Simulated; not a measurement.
Program: an electronic-structure code.

Input file:

```yaml
accuracy: low
crystal:
  lattice:
    - [4.972863, 0.0, 0.0]
    - [0.0, 9.393545, 0.0]
    - [0.0, 0.0, 5.908357]
  atoms:
    - { symbol: Li, position: [0.96069745, 0.27230057, 0.27986218] }
    - { symbol: Li, position: [0.4766138, 0.22999466, 0.23331792] }
    - { symbol: Li, position: [0.54740018, 0.78628268, 0.27756776] }
    - { symbol: Mg, position: [0.49452565, 0.49531255, 0.00964217] }
    - { symbol: Mg, position: [-0.0066671, -0.00393152, 0.01212167] }
    - { symbol: H, position: [0.67245046, 0.57429121, 0.26290539] }
    - { symbol: H, position: [0.26363943, 0.40791294, 0.25474499] }
    - { symbol: H, position: [0.26257487, 0.94973888, 0.26186264] }
    - { symbol: H, position: [0.80820098, 0.0833811, 0.25528474] }
    - { symbol: H, position: [0.68527752, 0.30937466, 0.02332794] }
    - { symbol: H, position: [0.34013118, 0.6581847, -0.07873372] }
    - { symbol: H, position: [0.17578215, 0.17930612, 0.00563405] }
    - { symbol: H, position: [0.72727362, 0.84179646, -0.03993307] }
    - { symbol: Li, position: [0.99944131, 0.28361684, 0.7465358] }
    - { symbol: Li, position: [-0.00281007, 0.72423402, 0.71899133] }
    - { symbol: Li, position: [0.48669282, 0.19878409, 0.72736903] }
    - { symbol: Li, position: [0.4985027, 0.79672131, 0.74583126] }
    - { symbol: Mg, position: [0.46780527, 0.5110009, 0.49913274] }
    - { symbol: Mg, position: [0.01890637, -0.0030403, 0.50339475] }
    - { symbol: H, position: [0.74160246, 0.55068943, 0.72900227] }
    - { symbol: H, position: [0.30436347, 0.40936284, 0.71215102] }
    - { symbol: H, position: [0.22375214, 0.93260666, 0.75462147] }
    - { symbol: H, position: [0.80256095, 0.08264862, 0.74711915] }
    - { symbol: H, position: [0.71314124, 0.30119972, 0.47106712] }
    - { symbol: H, position: [0.33589282, 0.71297559, 0.51578399] }
    - { symbol: H, position: [0.19530621, 0.18655312, 0.49681243] }
    - { symbol: H, position: [0.77918407, 0.84888746, 0.5161007] }
total_charge: -1
basis:
  ecutwfc: 500.0
kpoints:
  mp_grid: { grid: [2, 1, 2] }
hamiltonian:
  xc: r2scan
scf:
  occupations: { method: fermi_dirac, width: 0.05 }
  lower_state_search: "off"
  max_iter: 88
md:
  timestep: 0.5
  n_steps: 25
  ensemble: nvt_langevin
  temperature: 800.0
  initial_velocities: maxwell_boltzmann
  seed: 393024
  friction: 0.05
  dt: 0.5
```

Launched with:

```bash
$ dft run input.yaml --threads 1 --pin off --max-ram 3072MiB --backend cpu --events-out ev --progress --plain --runs-dir out
```

Question: What happens when this is run?

Answer: The input was rejected before any iteration.

```
Error: YAML parse error: error: line 54 column 3: unknown field `dt`, expected one of timestep, n_steps, ensemble, temperature, temperature_schedule, friction, pressure, stress_2d, fix_cell, beads, quantum_up_to, nose_hoover, initial_velocities, initial_site_velocities, seed, constraints, density_extrapolation, masses
  --> <input>:54:3
   |
52 |   seed: 393024
53 |   friction: 0.05
54 |   dt: 0.5
   |   ^ unknown field `dt`, expected one of timestep, n_steps, ensemble, temperature, temperature_schedule, friction, pressure, stress_2d, fix_cell, beads, quantum_up_to, nose_hoover, initial_velocities, initial_site_velocities, seed, constraints, density_extrapolation, masses
55 | checkpoint: { write: ck, compress: false, write_wavefunctions: fals…
```

The r2SCAN dynamics run behind this (27 atoms in its input) lasted 0.01 s of wall time on one thread of Intel Xeon Platinum 8259CL (Skylake/Cascade Lake). The host was shared, so the time is rough. The program was a development build.
